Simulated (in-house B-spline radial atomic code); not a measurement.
# Sg⁶⁰⁺: excited configurations

Aim: the energies of several excited configurations of Sg⁶⁰⁺ above a reference configuration, each from its own self-consistent run.

Method: Dirac-Hartree-Fock, average of configuration, Fermi nucleus, basis-set limit. Code: in-house B-spline radial atomic code version 1.

## 1. What is computed

* element: seaborgium (Z = 106)
* charge: +60
* electrons: 46
* configuration: [Kr] 4d10
* Hamiltonian: Dirac-Coulomb
* nucleus: Fermi, rms radius 5.967 fm

Outer shells as boxes (Hund's rule):

[Kr] 4d10
```
[Kr] core
4d [↑↓][↑↓][↑↓][↑↓][↑↓]
```

The run's settings:

```ini
Z = 106
electrons = 46.0
configuration = [Kr] 4d10
hamiltonian = dirac
method = hf
spin_polarised = False
nucleus = fermi
rms_radius = 5.966643181944908
mass_number = 269
atomic_mass = 269.128495
speed_of_light = 137.035999084
```

From the earlier run of the reference: total energy -37965.393008 hartree. Levels, eight at most:

```csv
orbital,occupation,energy (eV),<r> (bohr)
3p3/2,4,-9631.40,0.1295
3d3/2,4,-8932.25,0.1107
3d5/2,6,-8576.75,0.1166
4s1/2,2,-5400.45,0.2397
4p1/2,2,-5182.18,0.2347
4p3/2,4,-4547.95,0.2664
4d3/2,4,-4215.36,0.2546
4d5/2,6,-4099.46,0.2630
```

## 2. Run with [Ar] 3d10 4s2 4p5 4d10 5s1

Settings: those of step 1 with these lines changed.

```diff
@@ -2,3 +2,3 @@
 electrons = 46.0
-configuration = [Kr] 4d10
+configuration = [Ar] 3d10 4s2 4p5 4d10 5s1
 hamiltonian = dirac
```

Results of the run (chosen fields of its result record, rounded):

```text
{
  "status": "converged",
  "iterations": 8,
  "energy [hartree]": {"total": -37900.8161038, "kinetic": 51983.8716488, "nuclear": -96720.5409406, "coulomb": 7300.07445967, "exact_exchange": -464.221271691},
  "breit [hartree]": {"gaunt": 69.28717, "retardation": -7.005629, "frequency_dependence": -1.972533},
  "qed [hartree]": {"self_energy": 65.07192, "uehling": -20.79352, "wichmann_kroll": 1.2677},
  "recoil [hartree]": 0.04198407,
  "total_with_corrections [hartree]": -37794.9190078,
  "orbitals [hartree, bohr; first row names the columns]": [
    ["name", "occ", "eps", "<r>"],
    ["1s1/2", 2.0, -6227.131, 0.010877],
    ["2s1/2", 2.0, -1338.6419, 0.044679],
    ["2p1/2", 2.0, -1301.2244, 0.035283],
    ["2p3/2", 4.0, -1007.9685, 0.047574],
    ["3s1/2", 2.0, -444.29156, 0.11662],
    ["3p1/2", 2.0, -427.14359, 0.10855],
    ["3p3/2", 4.0, -355.20169, 0.12956],
    ["3d3/2", 4.0, -329.59881, 0.11066],
    ["3d5/2", 6.0, -316.51698, 0.11651],
    ["4s1/2", 2.0, -199.1552, 0.23921],
    ["4p1/2", 1.6667, -191.31409, 0.23415],
    ["4p3/2", 3.3333, -167.92496, 0.26574],
    ["4d3/2", 4.0, -155.64107, 0.25392],
    ["4d5/2", 6.0, -151.36125, 0.2623],
    ["5s1/2", 1.0, -110.27145, 0.41811]
  ],
  "sum_r [bohr^k]": {"-1": 912.9666, "1": 7.244302, "2": 1.774033},
  "energy_minus_base [hartree]": 64.5769044,
  "energy_minus_base_with_corrections [hartree]": 64.4592631
}
```

Run time: 0.41 s. Hardware: 1 thread, shared host.

energy_minus_base is the energy less that of the reference run.

## 3. [Ar] 3d10 4s2 4p5 4d10 8d1

Settings: those of step 2 with these lines changed.

```diff
@@ -2,3 +2,3 @@
 electrons = 46.0
-configuration = [Ar] 3d10 4s2 4p5 4d10 5s1
+configuration = [Ar] 3d10 4s2 4p5 4d10 8d1
 hamiltonian = dirac
```

Result record:

```text
{
  "status": "converged",
  "iterations": 8,
  "energy [hartree]": {"total": -37823.1080807, "kinetic": 51869.2910877, "nuclear": -96451.8240314, "coulomb": 7222.50110203, "exact_exchange": -463.076239108},
  "breit [hartree]": {"gaunt": 69.1634, "retardation": -6.989534, "frequency_dependence": -1.975355},
  "qed [hartree]": {"self_energy": 64.93932, "uehling": -20.74788, "wichmann_kroll": 1.265162},
  "recoil [hartree]": 0.04188659,
  "total_with_corrections [hartree]": -37717.4110839,
  "orbitals [hartree, bohr; first row names the columns]": [
    ["name", "occ", "eps", "<r>"],
    ["1s1/2", 2.0, -6229.25, 0.010877],
    ["2s1/2", 2.0, -1340.5293, 0.044678],
    ["2p1/2", 2.0, -1303.1859, 0.035281],
    ["2p3/2", 4.0, -1009.8763, 0.047571],
    ["3s1/2", 2.0, -446.00379, 0.11661],
    ["3p1/2", 2.0, -428.90908, 0.10853],
    ["3p3/2", 4.0, -356.92723, 0.12952],
    ["3d3/2", 4.0, -331.36304, 0.11062],
    ["3d5/2", 6.0, -318.27023, 0.11647],
    ["4s1/2", 2.0, -200.6218, 0.23907],
    ["4p1/2", 1.6667, -192.84864, 0.23394],
    ["4p3/2", 3.3333, -169.39908, 0.26532],
    ["4d3/2", 4.0, -157.15394, 0.25351],
    ["4d5/2", 6.0, -152.85836, 0.26185],
    ["8d3/2", 0.4, -32.784044, 1.3488],
    ["8d5/2", 0.6, -32.397472, 1.3655]
  ],
  "sum_r [bohr^k]": {"-1": 910.4302, "1": 8.177946, "2": 3.642858},
  "energy_minus_base [hartree]": 142.284927,
  "energy_minus_base_with_corrections [hartree]": 141.967187
}
```

Wall time 0.94 s (1 thread, shared host).

## 4. Run with [Ar] 3d9 4s2 4p6 4d10 8s1

Settings: those of step 3 with these lines changed.

```diff
@@ -2,3 +2,3 @@
 electrons = 46.0
-configuration = [Ar] 3d10 4s2 4p5 4d10 8d1
+configuration = [Ar] 3d9 4s2 4p6 4d10 8s1
 hamiltonian = dirac
```

Result record:

```text
{
  "status": "converged",
  "iterations": 8,
  "energy [hartree]": {"total": -37682.114061, "kinetic": 51771.301314, "nuclear": -96116.4882926, "coulomb": 7120.49358152, "exact_exchange": -457.4206639},
  "breit [hartree]": {"gaunt": 68.95651, "retardation": -6.971942, "frequency_dependence": -1.990409},
  "qed [hartree]": {"self_energy": 65.0434, "uehling": -20.77515, "wichmann_kroll": 1.266948},
  "recoil [hartree]": 0.04186022,
  "total_with_corrections [hartree]": -37576.5428499,
  "orbitals [hartree, bohr; first row names the columns]": [
    ["name", "occ", "eps", "<r>"],
    ["1s1/2", 2.0, -6232.8107, 0.010877],
    ["2s1/2", 2.0, -1344.445, 0.044669],
    ["2p1/2", 2.0, -1307.0895, 0.035272],
    ["2p3/2", 4.0, -1013.744, 0.047546],
    ["3s1/2", 2.0, -448.50022, 0.11635],
    ["3p1/2", 2.0, -431.513, 0.10818],
    ["3p3/2", 4.0, -359.12345, 0.129],
    ["3d3/2", 3.6, -334.16864, 0.11069],
    ["3d5/2", 5.4, -320.96764, 0.11653],
    ["4s1/2", 2.0, -201.75572, 0.23823],
    ["4p1/2", 2.0, -193.80609, 0.23308],
    ["4p3/2", 4.0, -170.10861, 0.26442],
    ["4d3/2", 4.0, -158.04667, 0.25173],
    ["4d5/2", 6.0, -153.69362, 0.26006],
    ["8s1/2", 1.0, -36.715473, 1.2477]
  ],
  "sum_r [bohr^k]": {"-1": 907.2673, "1": 8.179891, "2": 3.353813},
  "energy_minus_base [hartree]": 283.278947,
  "energy_minus_base_with_corrections [hartree]": 282.835421
}
```

Wall time 0.45 s (1 thread, shared host).

## 5. Run with [Ar] 3d10 4s2 4p5 4d10 6g1

Settings: those of step 4 with these lines changed.

```diff
@@ -2,3 +2,3 @@
 electrons = 46.0
-configuration = [Ar] 3d9 4s2 4p6 4d10 8s1
+configuration = [Ar] 3d10 4s2 4p5 4d10 6g1
 hamiltonian = dirac
```

Result record:

```text
{
  "status": "converged",
  "iterations": 8,
  "energy [hartree]": {"total": -37844.0522124, "kinetic": 51889.538358, "nuclear": -96527.119885, "coulomb": 7256.73057014, "exact_exchange": -463.201255456},
  "breit [hartree]": {"gaunt": 69.14682, "retardation": -6.986603, "frequency_dependence": -1.975141},
  "qed [hartree]": {"self_energy": 64.9385, "uehling": -20.7479, "wichmann_kroll": 1.265163},
  "recoil [hartree]": 0.0419577,
  "total_with_corrections [hartree]": -37738.3694114,
  "orbitals [hartree, bohr; first row names the columns]": [
    ["name", "occ", "eps", "<r>"],
    ["1s1/2", 2.0, -6228.5395, 0.010877],
    ["2s1/2", 2.0, -1339.801, 0.044677],
    ["2p1/2", 2.0, -1302.4632, 0.03528],
    ["2p3/2", 4.0, -1009.1448, 0.04757],
    ["3s1/2", 2.0, -445.22487, 0.1166],
    ["3p1/2", 2.0, -428.13498, 0.10852],
    ["3p3/2", 4.0, -356.14387, 0.12951],
    ["3d3/2", 4.0, -330.58856, 0.11062],
    ["3d5/2", 6.0, -317.49268, 0.11646],
    ["4s1/2", 2.0, -199.85308, 0.23912],
    ["4p1/2", 1.6667, -192.0793, 0.234],
    ["4p3/2", 3.3333, -168.64805, 0.26542],
    ["4d3/2", 4.0, -156.39822, 0.25362],
    ["4d5/2", 6.0, -152.10695, 0.26197],
    ["6g7/2", 0.44444, -53.568198, 0.68445],
    ["6g9/2", 0.55556, -53.440759, 0.68694]
  ],
  "sum_r [bohr^k]": {"-1": 911.1406, "1": 7.506616, "2": 2.107617},
  "energy_minus_base [hartree]": 121.340796,
  "energy_minus_base_with_corrections [hartree]": 121.00886
}
```

Wall time 0.56 s (1 thread, shared host).

## 6. [Ar] 3d9 4s2 4p6 4d10 5d1

Settings: those of step 5 with these lines changed.

```diff
@@ -2,3 +2,3 @@
 electrons = 46.0
-configuration = [Ar] 3d10 4s2 4p5 4d10 6g1
+configuration = [Ar] 3d9 4s2 4p6 4d10 5d1
 hamiltonian = dirac
```

Result record:

```text
{
  "status": "converged",
  "iterations": 8,
  "energy [hartree]": {"total": -37735.9255067, "kinetic": 51819.6699747, "nuclear": -96284.6267367, "coulomb": 7187.13908227, "exact_exchange": -458.107826986},
  "breit [hartree]": {"gaunt": 69.00647, "retardation": -6.982691, "frequency_dependence": -1.990803},
  "qed [hartree]": {"self_energy": 65.01595, "uehling": -20.76517, "wichmann_kroll": 1.266386},
  "recoil [hartree]": 0.04186473,
  "total_with_corrections [hartree]": -37630.3334986,
  "orbitals [hartree, bohr; first row names the columns]": [
    ["name", "occ", "eps", "<r>"],
    ["1s1/2", 2.0, -6231.1303, 0.010877],
    ["2s1/2", 2.0, -1342.7597, 0.044671],
    ["2p1/2", 2.0, -1305.4034, 0.035274],
    ["2p3/2", 4.0, -1012.0718, 0.047548],
    ["3s1/2", 2.0, -446.96416, 0.11638],
    ["3p1/2", 2.0, -429.9674, 0.10821],
    ["3p3/2", 4.0, -357.61918, 0.12904],
    ["3d3/2", 3.6, -332.63035, 0.11072],
    ["3d5/2", 5.4, -319.44111, 0.11657],
    ["4s1/2", 2.0, -200.4304, 0.2384],
    ["4p1/2", 2.0, -192.48188, 0.23325],
    ["4p3/2", 4.0, -168.82872, 0.26471],
    ["4d3/2", 4.0, -156.76005, 0.25203],
    ["4d5/2", 6.0, -152.41917, 0.26039],
    ["5d3/2", 0.4, -91.633084, 0.45546],
    ["5d5/2", 0.6, -89.802023, 0.4657]
  ],
  "sum_r [bohr^k]": {"-1": 908.8533, "1": 7.399433, "2": 1.863393},
  "energy_minus_base [hartree]": 229.467502,
  "energy_minus_base_with_corrections [hartree]": 229.044772
}
```

It took 0.49 s on 1 thread, shared host.

## 7. Energies above the reference

| net move | configuration | energy above the reference (eV) | with Breit, QED, recoil (eV) | largest <r> (bohr) |
| --- | --- | --- | --- | --- |
| 4p → 5s | [Ar] 3d10 4s2 4p5 4d10 5s1 | 1757.23 | 1754.03 | 0.418 |
| 4p → 6g | [Ar] 3d10 4s2 4p5 4d10 6g1 | 3301.85 | 3292.82 | 0.687 |
| 4p → 8d | [Ar] 3d10 4s2 4p5 4d10 8d1 | 3871.77 | 3863.12 | 1.37 |
| 3d → 5d | [Ar] 3d9 4s2 4p6 4d10 5d1 | 6244.13 | 6232.63 | 0.466 |
| 3d → 8s | [Ar] 3d9 4s2 4p6 4d10 8s1 | 7708.41 | 7696.34 | 1.25 |

Quantum defects of the promoted electron, δ = n − ζ/√(−2ε) with ζ = 61 and ε its orbital energy in hartree:

| promotion | δ |
| --- | --- |
| 4p → 5s | 0.892 |
| 4p → 6g | 0.103 |
| 4p → 8d | 0.440 |
| 3d → 5d | 0.467 |
| 3d → 8s | 0.881 |

**Reading.** The energies run from 1757.23 eV (4p → 5s) to 7708.41 eV (3d → 8s). 2 of them lie more than 2 % above the ionisation threshold that Koopmans' theorem gives (4099.46 eV), where such states can decay by emitting an electron. Of those tabulated, the defect is largest for 5s (0.89) and least for 6g (0.10); at this charge much of the defect is relativistic. Two partly filled shells share a symmetry and can mix in the average, which may lower the energy, for: 3d → 5d. These are averages over configurations, without correlation, not spectroscopic levels.
